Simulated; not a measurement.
# KRh6: from a guess to a relaxed structure, part 2 of 3

Where does this trial cell of KRh6 go when cell and atoms are let free?

DFT PBE, scalar-relativistic, plane waves, PAW.

### 3 Rough relaxation on the coarse mesh

Input file input.yaml:

```yaml
crystal:
  lattice:
    - [4.79022258, 0.0, 0.0]
    - [0.0, 4.79022258, 0.0]
    - [0.0, 0.0, 4.79022258]
  atoms:
    - { symbol: K, position: [0.0, 0.0, 0.0] }
    - { symbol: Rh, position: [0.19894928, 0.5, 0.5] }
    - { symbol: Rh, position: [0.5, 0.5, 0.80105072] }
    - { symbol: Rh, position: [0.5, 0.5, 0.19894928] }
    - { symbol: Rh, position: [0.5, 0.19894928, 0.5] }
    - { symbol: Rh, position: [0.5, 0.80105072, 0.5] }
    - { symbol: Rh, position: [0.80105072, 0.5, 0.5] }
basis:
  ecutwfc: 420
kpoints:
  mp_grid: { grid: [4, 4, 4] }
hamiltonian:
  xc: pbe
scf:
  occupations: { method: gaussian, width: 0.1 }
  lower_state_search: "off"
output:
  forces: true
  stress: true
  eigenvalues: true
relax:
  adjacent_minimum: "off"
  f_tol: 0.04
  max_steps: 70
  cell: { stress_tol: 0.4 }
```

The run is started by

```sh
$ dft run input.yaml --threads 1 --pin off --max-ram 2048MiB --backend cpu --events-out ev --progress --plain --runs-dir out
```

What it wrote:

```text
Warning: RAYON_NUM_THREADS=1 ignored (pool sized by the plan → 1); use --threads N
Engine: dft, aarch64-unknown-linux-gnu
Pseudopotentials: kind: paw
Pseudopotential: K, paw, valence charge 9, recommended cutoff 420 eV (normal), K.paw
Pseudopotential: Rh, paw, valence charge 17, recommended cutoff 420 eV (normal), Rh.paw
Functional definition: PBE
  parameter kappa = 0.804
  parameter beta = 0.06672455060314922
  exchange = pbe_x(kappa = kappa, mu = beta*pi^2/3)
  correlation = pbe_c(beta = beta)
Crystal: 7 atoms, lattice volume = 109.918 Å³
Basis set: ecut = 420 eV, 2109 PW (Γ), exchange–correlation on 72×72×72 points (8 copies of the dense FFT grid, shifted against one another)
Bands: 67, of which v1, the nominal top of the filled ones, is band 56 counted from 1 (55 counted from 0)
Symmetry: 48 space group operations
Space group: Pm-3m (ITA 221), of the structure as read, at distance tolerance 4.8e-5 Å
k-points: 10 of 64
Non-local potential: K, projectors of the file, l = 0: 3, l = 1: 2, l = 2: 2
Non-local potential: Rh, projectors of the file, l = 0: 3, l = 1: 2, l = 2: 2, l = 3: 1
PAW form: soft (Blöchl's): semilocal exchange-correlation on the pseudo side does not see the compensation charge
PAW one-centre angular grid: K, 110 points (default); XC on 64 Gauss nodes
PAW one-centre angular grid: Rh, 590 points (default); XC on 64 Gauss nodes
Initial density: superposition of atomic densities (neutral atoms: chi_scale 0, normalization atom), corrected by the library's trained network
Initial wavefunctions: pseudopotential atomic-orbital guess
Functional: x = pbe(κ = 0.804, μ = 0.2195149727645171), c = pbe(β = 0.06672455060314922)
SCF iter   1: F=—  HF=-39914.657501 eV  |F-HF|=—  |Δ(HF+E_count)|=         —  Δρ=3.49e-2  dr2=7.15e-1  ethr=1.77e-3  ⟨swp⟩=6.7  Hψ=2681  notcnv=0  defer=2
preconditioner: auto → LDOS  [insulator: Δε(μ)=0.393 eV  Ē_g=9.575 eV  σ=0.100 eV  W_gap=0.54  n_scr=32 (ndim 8)  ℏωp=27.7 eV  f_vac=0.059  D(μ)=4.95/eV (n_scr^D=32)  ε∞_Penn≈9.3  β→1.0]
SCF iter   2: F=—  HF=-39914.499595 eV  |F-HF|=—  |Δ(HF+E_count)|=   1.58e-1  Δρ=9.62e-3  dr2=7.05e-2  ethr=6.45e-4  ⟨swp⟩=2.7  Hψ=1210  notcnv=0  defer=28
SCF iter   3: F=—  HF=-39914.491525 eV  |F-HF|=—  |Δ(HF+E_count)|=   8.07e-3  Δρ=3.08e-3  dr2=1.04e-2  ethr=6.35e-5  ⟨swp⟩=2.0  Hψ=1249  notcnv=0  defer=28
SCF iter   4: F=—  HF=-39914.490360 eV  |F-HF|=—  |Δ(HF+E_count)|=   1.17e-3  Δρ=8.78e-4  dr2=1.09e-3  ethr=9.39e-6  ⟨swp⟩=2.0  Hψ=848  notcnv=0  defer=28
SCF iter   5: F=—  HF=-39914.490305 eV  |F-HF|=—  |Δ(HF+E_count)|=   5.49e-5  Δρ=3.35e-4  dr2=1.49e-4  ethr=9.78e-7  ⟨swp⟩=2.0  Hψ=936  notcnv=0  defer=28
SCF iter   6: F=—  HF=-39914.490290 eV  |F-HF|=—  |Δ(HF+E_count)|=   1.49e-5  Δρ=6.21e-5  dr2=3.78e-6  ethr=1.34e-7  ⟨swp⟩=2.1  Hψ=926  notcnv=0  defer=28
SCF iter   7: F=—  HF=-39914.490182 eV  |F-HF|=—  |Δ(HF+E_count)|=   1.08e-4  Δρ=2.06e-5  dr2=3.61e-7  ethr=3.41e-9  ⟨swp⟩=2.1  Hψ=978  notcnv=0  defer=28
SCF iter   8: F=-39914.490182 eV  HF=-39914.490182 eV  |F-HF|=3.06e-9  |Δ(HF+E_count)|=   9.34e-8  Δρ=4.62e-6  dr2=2.13e-8  ethr=9.01e-11  ⟨swp⟩=10.0  Hψ=2607  notcnv=0
SCF 1 converged in 8 iterations: F = -39914.490182 eV  dr2 = 2.13e-8
relax step   1: F+E_penalty+E_count = -39914.49018231 eV  Δ(F+E_penalty+E_count) = +0.000e0 eV  max|allowed force component| = 1.585e1 eV/Å  Δτ_max = 0.0000 Å  P = +204.768 GPa  Ω = 109.918 Å³  (8 SCF iters, dr2 threshold 1.00e-7 eV, accepted)
Crystal: 7 atoms, lattice volume = 127.059 Å³
Basis set: ecut = 420 eV, 2517 PW (Γ), exchange–correlation on 72×72×72 points (8 copies of the dense FFT grid, shifted against one another)
Initial density: handed on by an earlier stage of this run
Initial wavefunctions: those handed on with the density
iter 1 solved again at ethr=4.89e-4 eV; its pass at ethr=3.10e-3 eV (dr2=5.43e-1 eV) is discarded
SCF iter   1: F=—  HF=-39932.205410 eV  |F-HF|=—  |Δ(HF+E_count)|=         —  Δρ=3.75e-2  dr2=5.42e-1  ethr=4.89e-4  ⟨swp⟩=1.7  Hψ=3235  notcnv=0
preconditioner: auto → LDOS  [metal: Δε(μ)=0.028 eV  Ē_g=8.477 eV  σ=0.100 eV  W_gap=0.16  n_scr=32 (ndim 8)  ℏωp=25.7 eV  f_vac=0.080  D(μ)=8.88/eV (n_scr^D=92)  β→1.0]
SCF iter   2: F=—  HF=-39932.192617 eV  |F-HF|=—  |Δ(HF+E_count)|=   1.28e-2  Δρ=2.17e-2  dr2=4.18e-1  ethr=4.88e-4  ⟨swp⟩=3.0  Hψ=1340  notcnv=0
SCF iter   3: F=—  HF=-39932.088598 eV  |F-HF|=—  |Δ(HF+E_count)|=   1.04e-1  Δρ=2.52e-3  dr2=4.57e-3  ethr=3.77e-4  ⟨swp⟩=2.0  Hψ=1101  notcnv=0  defer=9
SCF iter   4: F=—  HF=-39932.087709 eV  |F-HF|=—  |Δ(HF+E_count)|=   8.89e-4  Δρ=6.20e-4  dr2=2.64e-4  ethr=4.11e-6  ⟨swp⟩=2.0  Hψ=1184  notcnv=0  defer=9
SCF iter   5: F=—  HF=-39932.087624 eV  |F-HF|=—  |Δ(HF+E_count)|=   8.52e-5  Δρ=1.63e-4  dr2=4.17e-5  ethr=2.38e-7  ⟨swp⟩=2.6  Hψ=1083  notcnv=0  defer=9
SCF iter   6: F=—  HF=-39932.087625 eV  |F-HF|=—  |Δ(HF+E_count)|=   1.32e-6  Δρ=3.20e-5  dr2=1.89e-6  ethr=3.75e-8  ⟨swp⟩=2.0  Hψ=844  notcnv=0  defer=9
SCF iter   7: F=-39932.087625 eV  HF=-39932.087625 eV  |F-HF|=1.43e-7  |Δ(HF+E_count)|=   4.86e-7  Δρ=1.41e-5  dr2=2.55e-7  ethr=6.31e-10  ⟨swp⟩=8.5  Hψ=2723  notcnv=0
SCF 2 converged in 7 iterations: F = -39932.087625 eV  dr2 = 2.55e-7
relax step   2: F+E_penalty+E_count = -39932.08762531 eV  Δ(F+E_penalty+E_count) = -1.760e1 eV  max|allowed force component| = 3.993e0 eV/Å  Δτ_max = 0.0589 Å  P = +105.639 GPa  Ω = 127.059 Å³  energy of the carried Pulay correction = -2.387e-2 eV  (7 SCF iters, dr2 threshold 7.00e-7 eV, accepted)
Crystal: 7 atoms, lattice volume = 145.691 Å³
Basis set: ecut = 420 eV, 2897 PW (Γ), exchange–correlation on 72×72×72 points (8 copies of the dense FFT grid, shifted against one another)
iter 1 solved again at ethr=1.37e-4 eV; its pass at ethr=3.10e-3 eV (dr2=1.52e-1 eV) is discarded
SCF iter   1: F=—  HF=-39941.314953 eV  |F-HF|=—  |Δ(HF+E_count)|=         —  Δρ=1.58e-2  dr2=1.52e-1  ethr=1.37e-4  ⟨swp⟩=1.5  Hψ=3366  notcnv=0
preconditioner: auto → LDOS  [metal: Δε(μ)=0.053 eV  Ē_g=7.600 eV  σ=0.100 eV  W_gap=0.29  n_scr=32 (ndim 8)  ℏωp=24.0 eV  f_vac=0.148  D(μ)=6.33/eV (n_scr^D=56)  β→1.0]
SCF iter   2: F=—  HF=-39941.278390 eV  |F-HF|=—  |Δ(HF+E_count)|=   3.66e-2  Δρ=7.12e-3  dr2=3.83e-2  ethr=1.37e-4  ⟨swp⟩=2.3  Hψ=1346  notcnv=0
SCF iter   3: F=—  HF=-39941.268794 eV  |F-HF|=—  |Δ(HF+E_count)|=   9.60e-3  Δρ=1.90e-3  dr2=4.91e-3  ethr=3.45e-5  ⟨swp⟩=2.4  Hψ=1194  notcnv=0
SCF iter   4: F=—  HF=-39941.267827 eV  |F-HF|=—  |Δ(HF+E_count)|=   9.67e-4  Δρ=3.73e-4  dr2=1.10e-4  ethr=4.42e-6  ⟨swp⟩=2.0  Hψ=967  notcnv=0
SCF iter   5: F=—  HF=-39941.267453 eV  |F-HF|=—  |Δ(HF+E_count)|=   3.74e-4  Δρ=1.18e-4  dr2=8.70e-6  ethr=9.89e-8  ⟨swp⟩=2.0  Hψ=1016  notcnv=0
SCF iter   6: F=-39941.267459 eV  HF=-39941.267459 eV  |F-HF|=2.31e-7  |Δ(HF+E_count)|=   6.39e-6  Δρ=2.65e-5  dr2=4.39e-7  ethr=6.31e-10  ⟨swp⟩=5.6  Hψ=3045  notcnv=0
SCF 3 converged in 6 iterations: F = -39941.267459 eV  dr2 = 4.39e-7
relax step   3: F+E_penalty+E_count = -39941.26745923 eV  Δ(F+E_penalty+E_count) = -9.180e0 eV  max|allowed force component| = 4.182e-1 eV/Å  Δτ_max = 0.0253 Å  P = +53.647 GPa  Ω = 145.691 Å³  energy of the carried Pulay correction = -4.621e-2 eV  (6 SCF iters, dr2 threshold 7.00e-7 eV, accepted)
[... from here on, the SCF cycles and remarks between the steps are left out ...]
relax step   4: F+E_penalty+E_count = -39945.72856076 eV  Δ(F+E_penalty+E_count) = -4.461e0 eV  max|allowed force component| = 1.955e-1 eV/Å  Δτ_max = 0.0062 Å  P = +20.120 GPa  Ω = 165.961 Å³  energy of the carried Pulay correction = -6.717e-2 eV  (6 SCF iters, dr2 threshold 7.00e-7 eV, accepted)
relax step   5: F+E_penalty+E_count = -39946.75375653 eV  Δ(F+E_penalty+E_count) = -1.025e0 eV  max|allowed force component| = 2.037e-2 eV/Å  Δτ_max = 0.0041 Å  P = +2.719 GPa  Ω = 181.026 Å³  energy of the carried Pulay correction = -8.091e-2 eV  (6 SCF iters, dr2 threshold 7.00e-7 eV, accepted)
relax step   6: F+E_penalty+E_count = -39946.77396114 eV  Δ(F+E_penalty+E_count) = -2.020e-2 eV  max|allowed force component| = 1.772e-3 eV/Å  Δτ_max = 0.0007 Å  P = +0.060 GPa  Ω = 183.632 Å³  energy of the carried Pulay correction = -8.315e-2 eV  (5 SCF iters, dr2 threshold 7.00e-7 eV, accepted)
relax step   7: F+E_penalty+E_count = -39947.96053370 eV  Δ(F+E_penalty+E_count) = -1.187e0 eV  max|allowed force component| = 1.807e-1 eV/Å  Δτ_max = 0.0000 Å  P = +9.489 GPa  Ω = 183.632 Å³  stress off target by 9.49e0 GPa  SCF on the basis re-selected at this cell (its energy is not comparable with the rows above)  (8 SCF iters)
relax step   8: F+E_penalty+E_count = -39948.36628440 eV  Δ(F+E_penalty+E_count) = -4.058e-1 eV  max|allowed force component| = 2.405e-1 eV/Å  Δτ_max = 0.0037 Å  P = +4.153 GPa  Ω = 193.326 Å³  energy of the carried Pulay correction = -4.890e-3 eV  (6 SCF iters, dr2 threshold 7.00e-7 eV, accepted)
relax step   9: F+E_penalty+E_count = -39948.46355678 eV  Δ(F+E_penalty+E_count) = -9.727e-2 eV  max|allowed force component| = 5.974e-1 eV/Å  Δτ_max = 0.0221 Å  P = -0.344 GPa  Ω = 206.592 Å³  energy of the carried Pulay correction = -1.543e-2 eV  (7 SCF iters, dr2 threshold 7.00e-7 eV, accepted)
relax step  10: F+E_penalty+E_count = -39948.49675752 eV  Δ(F+E_penalty+E_count) = -3.320e-2 eV  max|allowed force component| = 5.314e-2 eV/Å  Δτ_max = 0.0134 Å  P = -0.009 GPa  Ω = 203.935 Å³  energy of the carried Pulay correction = -1.299e-2 eV  (6 SCF iters, dr2 threshold 7.00e-7 eV, accepted)
relax step  11: F+E_penalty+E_count = -39948.49686371 eV  Δ(F+E_penalty+E_count) = -1.062e-4 eV  max|allowed force component| = 2.532e-3 eV/Å  Δτ_max = 0.0010 Å  P = +0.000 GPa  Ω = 204.024 Å³  energy of the carried Pulay correction = -1.308e-2 eV  (4 SCF iters, dr2 threshold 1.76e-7 eV, accepted)
iter 1 solved again at ethr=7.74e-7 eV; its pass at ethr=3.10e-3 eV (dr2=8.59e-4 eV) is discarded
SCF iter   1: F=—  HF=-39948.439742 eV  |F-HF|=—  |Δ(HF+E_count)|=         —  Δρ=1.05e-3  dr2=4.49e-4  ethr=7.74e-7  ⟨swp⟩=3.0  Hψ=3993  notcnv=0
preconditioner: auto → LDOS  [metal: Δε(μ)=0.010 eV  Ē_g=5.887 eV  σ=0.100 eV  W_gap=0.06  n_scr=56 (ndim 8)  ℏωp=20.3 eV  f_vac=0.275  D(μ)=9.21/eV (n_scr^D=80)  β→1.0]
SCF iter   2: F=—  HF=-39948.504672 eV  |F-HF|=—  |Δ(HF+E_count)|=   6.49e-2  Δρ=3.25e-4  dr2=4.61e-4  ethr=4.05e-7  ⟨swp⟩=2.7  Hψ=1004  notcnv=0
SCF iter   3: F=—  HF=-39948.503999 eV  |F-HF|=—  |Δ(HF+E_count)|=   6.74e-4  Δρ=1.29e-4  dr2=5.00e-5  ethr=4.05e-7  ⟨swp⟩=2.4  Hψ=835  notcnv=0
SCF iter   4: F=—  HF=-39948.504317 eV  |F-HF|=—  |Δ(HF+E_count)|=   3.18e-4  Δρ=6.25e-5  dr2=2.02e-5  ethr=4.50e-8  ⟨swp⟩=1.8  Hψ=724  notcnv=0
SCF iter   5: F=—  HF=-39948.504372 eV  |F-HF|=—  |Δ(HF+E_count)|=   5.48e-5  Δρ=2.50e-5  dr2=1.43e-6  ethr=1.82e-8  ⟨swp⟩=2.0  Hψ=883  notcnv=0
SCF iter   6: F=—  HF=-39948.504364 eV  |F-HF|=—  |Δ(HF+E_count)|=   8.28e-6  Δρ=4.15e-6  dr2=8.51e-8  ethr=1.29e-9  ⟨swp⟩=2.0  Hψ=946  notcnv=0
SCF iter   7: F=—  HF=-39948.504364 eV  |F-HF|=—  |Δ(HF+E_count)|=   3.36e-8  Δρ=1.52e-6  dr2=6.84e-9  ethr=7.67e-11  ⟨swp⟩=2.0  Hψ=934  notcnv=0
SCF iter   8: F=-39948.504364 eV  HF=-39948.504364 eV  |F-HF|=1.38e-10  |Δ(HF+E_count)|=   2.02e-9  Δρ=2.82e-7  dr2=1.16e-10  ethr=4.04e-12  ⟨swp⟩=4.5  Hψ=2189  notcnv=0
SCF 12 converged in 8 iterations: F = -39948.504364 eV  dr2 = 1.16e-10
relax step  12: F+E_penalty+E_count = -39948.50436364 eV  Δ(F+E_penalty+E_count) = -7.500e-3 eV  max|allowed force component| = 1.438e-3 eV/Å  Δτ_max = 0.0000 Å  P = -0.084 GPa  Ω = 204.024 Å³  stress off target by 8.39e-2 GPa  SCF on the basis re-selected at this cell (its energy is not comparable with the rows above)  (8 SCF iters)
basis re-selected at this cell: Δ(F+E_penalty+E_count) = -7.500e-3 eV, ΔP = -0.084 GPa vs the last step (what re-selecting the basis moved, of the pressure what is left beyond the Pulay correction that the steps carried, after the strain that the cell walked since its last selection, with what the two solves' SCF thresholds leave and, on support functions, any second-order correction that the steps lacked; it is no measure of the basis error at this ecutwfc). This SCF's stress stands 8.39e-2 GPa from its target on what of the cell is left free (relax.cell.stress_tol is 4.00e-1 GPa) and its largest allowed force component is 1.44e-3 eV/Å (relax.f_tol is 4.00e-2 eV/Å): within both
SCF converged after 8 iterations
Free energy (F): -39948.504364 eV
Harris-Foulkes:  -39948.504364 eV  (|F-HF|=1.38e-10)
Internal energy: -39948.458250 eV  (E = F + TS)
E sigma→0 (E₀):  -39948.481307 eV
Entropy (-TS):   -0.046114 eV (-6.588 meV/atom)
Fermi energy:    7.943031 eV
--- Per-component energies (eV) ---
  E_band       = -2017.572954
  E_kinetic    = 3687.439304
  E_local      = -22048.220387  (includes V_loc(G=0)·N_el)
  E_nonlocal   = 2156.387521
  E_hartree    = 8836.861229
  E_xc         = -1455.987748
  E_vxc        = -1821.371349  (∫ρ·V_xc dr)
  E_paw        = -22309.561994  (= ΣΔE_a)
  E_vpaw       = -1665.534704  (= ΣTr[D̂ρ^β])
  E_aug_tail   = 0.005361  (compensation charges beyond the density's cutoff)
  E_ewald      = -8815.381535
  E_smearing   = -0.046114  (= −TS)
  E_closure    = 0.000000  (closes the sum)
  Σ components = -39948.504364   (vs F -39948.504364, Δ=0.00e0)
--- Forces (eV/Å), atoms counted from 1 ---
  atom   1  K     -0.00000000    -0.00000000     0.00000000
  atom   2  Rh    -0.00143843    -0.00000000    -0.00000000
  atom   3  Rh     0.00000000     0.00000000     0.00143843
  atom   4  Rh    -0.00000000    -0.00000000    -0.00143843
  atom   5  Rh    -0.00000000    -0.00143843     0.00000000
  atom   6  Rh     0.00000000     0.00143843    -0.00000000
  atom   7  Rh     0.00143843     0.00000000     0.00000000
  max |Σ_I F_I| component: 4.77e-18 eV/Å
--- Stress (GPa, compression-positive) ---
       -0.083900       0.000000      -0.000000
        0.000000      -0.083900      -0.000000
       -0.000000      -0.000000      -0.083900
  P = ⅓ Tr σ = -0.0839 GPa (-0.839 kbar)
--- Band table (eV; the first three rows and the last of 10) ---
  k-point 0: bands = ["-70.6565", "-70.5320", "-70.5320", "-70.4615", "-70.4615", "-70.4615", "-39.5839", "-38.9960", "-38.9960", "-38.6099", "-38.6099", "-38.6099", "-38.3973", "-38.3973", "-38.3973", "-38.2495", "-38.2495", "-38.2495", "-38.1393", "-38.1393", "-38.1393", "-37.9999", "-37.9999", "-37.9999", "-22.5898", "-6.0511", "-6.0511", "-6.0511", "0.8199", "3.4295", "3.4295", "3.4295", "3.9927", "4.3987", "4.3987", "4.3987", "4.6375", "4.6375", "4.8058", "4.8441", "4.8441", "4.8441", "4.9776", "4.9776", "6.5812", "6.5812", "6.5812", "6.7142", "6.7142", "6.7142", "6.8316", "6.8316", "6.8316", "7.6541", "7.6541", "8.0462", "9.2323", "9.2323", "9.2323", "9.7569", "9.7569", "9.7569", "9.8432", "9.8432", "10.3073", "13.7801", "13.7801"]
  k-point 1: bands = ["-70.6477", "-70.5523", "-70.5320", "-70.4615", "-70.4615", "-70.4500", "-39.5382", "-39.1172", "-38.9960", "-38.6034", "-38.6034", "-38.4926", "-38.4230", "-38.4230", "-38.3973", "-38.2495", "-38.2293", "-38.2293", "-38.1815", "-38.1246", "-38.1246", "-38.0156", "-38.0156", "-37.9999", "-22.5898", "-6.0527", "-6.0510", "-6.0510", "1.0353", "3.1839", "3.4894", "3.4894", "4.0743", "4.0743", "4.1930", "4.4305", "4.6619", "4.7109", "4.7206", "4.8434", "4.8951", "5.0182", "5.2533", "5.2533", "6.3052", "6.3052", "6.4581", "6.6453", "6.7605", "6.8272", "6.8272", "7.0696", "7.0696", "7.5292", "7.6537", "8.1528", "8.1605", "8.5260", "8.5260", "9.2323", "9.9852", "10.2977", "10.4581", "10.4581", "12.0906", "12.8866", "12.8866"]
  k-point 2: bands = ["-70.6352", "-70.5732", "-70.5320", "-70.4615", "-70.4615", "-70.4415", "-39.4662", "-39.2412", "-38.9960", "-38.5958", "-38.5958", "-38.4455", "-38.4455", "-38.3973", "-38.3520", "-38.2704", "-38.2495", "-38.2156", "-38.2156", "-38.0984", "-38.0984", "-38.0405", "-38.0405", "-37.9999", "-22.5897", "-6.0543", "-6.0509", "-6.0509", "1.3223", "2.8616", "3.6113", "3.6113", "3.8116", "3.8116", "4.4130", "4.4914", "4.6116", "4.7009", "4.7519", "4.8594", "4.8966", "5.1161", "5.6362", "5.6362", "6.0499", "6.0499", "6.1810", "6.2057", "6.8450", "6.8450", "7.0434", "7.2955", "7.4741", "7.4741", "7.6533", "7.6873", "7.8951", "7.8951", "8.2400", "9.2323", "10.1578", "10.5775", "11.1206", "11.1206", "12.0182", "12.0182", "12.4998"]
  k-point 9: bands = ["-70.5732", "-70.5732", "-70.5732", "-70.5461", "-70.4196", "-70.4196", "-39.2371", "-39.2371", "-39.2371", "-38.8446", "-38.4839", "-38.4839", "-38.4839", "-38.2229", "-38.2229", "-38.1861", "-38.1861", "-38.1861", "-38.1603", "-38.1603", "-38.1603", "-38.0909", "-38.0909", "-38.0909", "-22.5897", "-6.0533", "-6.0533", "-6.0533", "3.1179", "3.1179", "3.1179", "3.1653", "3.4561", "3.4561", "3.4561", "4.2651", "5.1366", "5.1366", "5.1366", "5.3051", "5.3051", "5.4391", "5.4391", "5.4391", "5.5602", "6.1434", "6.1434", "6.1434", "6.4852", "6.4852", "6.4852", "7.0828", "7.0828", "8.1193", "8.1193", "8.1193", "8.4375", "8.4375", "8.4375", "8.5920", "8.7807", "8.7807", "9.7499", "9.7499", "9.7499", "12.2159", "14.9859"]
--- Relaxed structure (10 steps of the walk, 10 accepted, 2 SCFs on fresh bases) ---
  F+E_penalty+E_count = -39948.50436364 eV   max|allowed force component| = 1.438e-3 eV/Å   (the final SCF, on the basis selected at the relaxed cell)
  cell:  # Å, volume = 204.0241 Å³
    - [5.886996664453071, 1.1595703206831483e-32, -6.1348893436835085e-33]
    - [9.60557559763134e-33, 5.886996664453071, 2.5679065925163143e-34]
    - [-5.3003197011157044e-33, 2.5679065925163143e-34, 5.886996664453071]
  atoms:
    - { symbol: K, position: [2.5867027605349702e-19, 9.053459661872364e-19, 5.496743366136797e-20] }
    - { symbol: Rh, position: [0.1970408643786331, 0.5, 0.5] }
    - { symbol: Rh, position: [0.5, 0.5, 0.8029591356213666] }
    - { symbol: Rh, position: [0.5, 0.5, 0.1970408643786331] }
    - { symbol: Rh, position: [0.5, 0.1970408643786331, 0.5] }
    - { symbol: Rh, position: [0.5, 0.8029591356213666, 0.5] }
    - { symbol: Rh, position: [0.8029591356213668, 0.5, 0.5] }
```

Run time: 74 s. Hardware: 1 thread of Arm Neoverse V2, shared host; peak memory 0.46 GiB.

Relaxation path:

| step | energy from step 1 (eV/cell) | largest force component (eV/Å) | pressure (GPa) | volume (Å³) |
| --- | --- | --- | --- | --- |
| 1 | 0.0000 | 15.8501 | 204.77 | 109.92 |
| 2 | -17.5974 | 3.9928 | 105.64 | 127.06 |
| 3 | -26.7773 | 0.4182 | 53.65 | 145.69 |
| 4 | -31.2384 | 0.1955 | 20.12 | 165.96 |
| 5 | -32.2636 | 0.0204 | 2.72 | 181.03 |
| 6 | -32.2838 | 0.0018 | 0.06 | 183.63 |
| 7 | -33.4704 | 0.1807 | 9.49 | 183.63 |
| 8 | -33.8761 | 0.2405 | 4.15 | 193.33 |
| 9 | -33.9734 | 0.5974 | -0.34 | 206.59 |
| 10 | -34.0066 | 0.0531 | -0.01 | 203.93 |
| 11 | -34.0067 | 0.0025 | 0.00 | 204.02 |
| 12 | -34.0142 | 0.0014 | -0.08 | 204.02 |

Step 1 is the start. Steps 7, 12 each repeat the geometry before them on a plane-wave basis chosen anew, so the energy can jump there without any move.

|  | before | after | change |
| --- | --- | --- | --- |
| a (Å) | 4.790 | 5.887 | +22.9 % |
| b (Å) | 4.790 | 5.887 | +22.9 % |
| c (Å) | 4.790 | 5.887 | +22.9 % |
| volume (Å³/atom) | 15.70 | 29.15 | +85.6 % |
| shortest distance (Å) | 1.906 | 2.320 | +21.7 % |
| space group (0.01 Å) | Pm-3m | Pm-3m | same |

Forces and stress were held to the start's 48 operations: a distortion of lower symmetry was not tested.

(Part 2 of 3 ends here.)
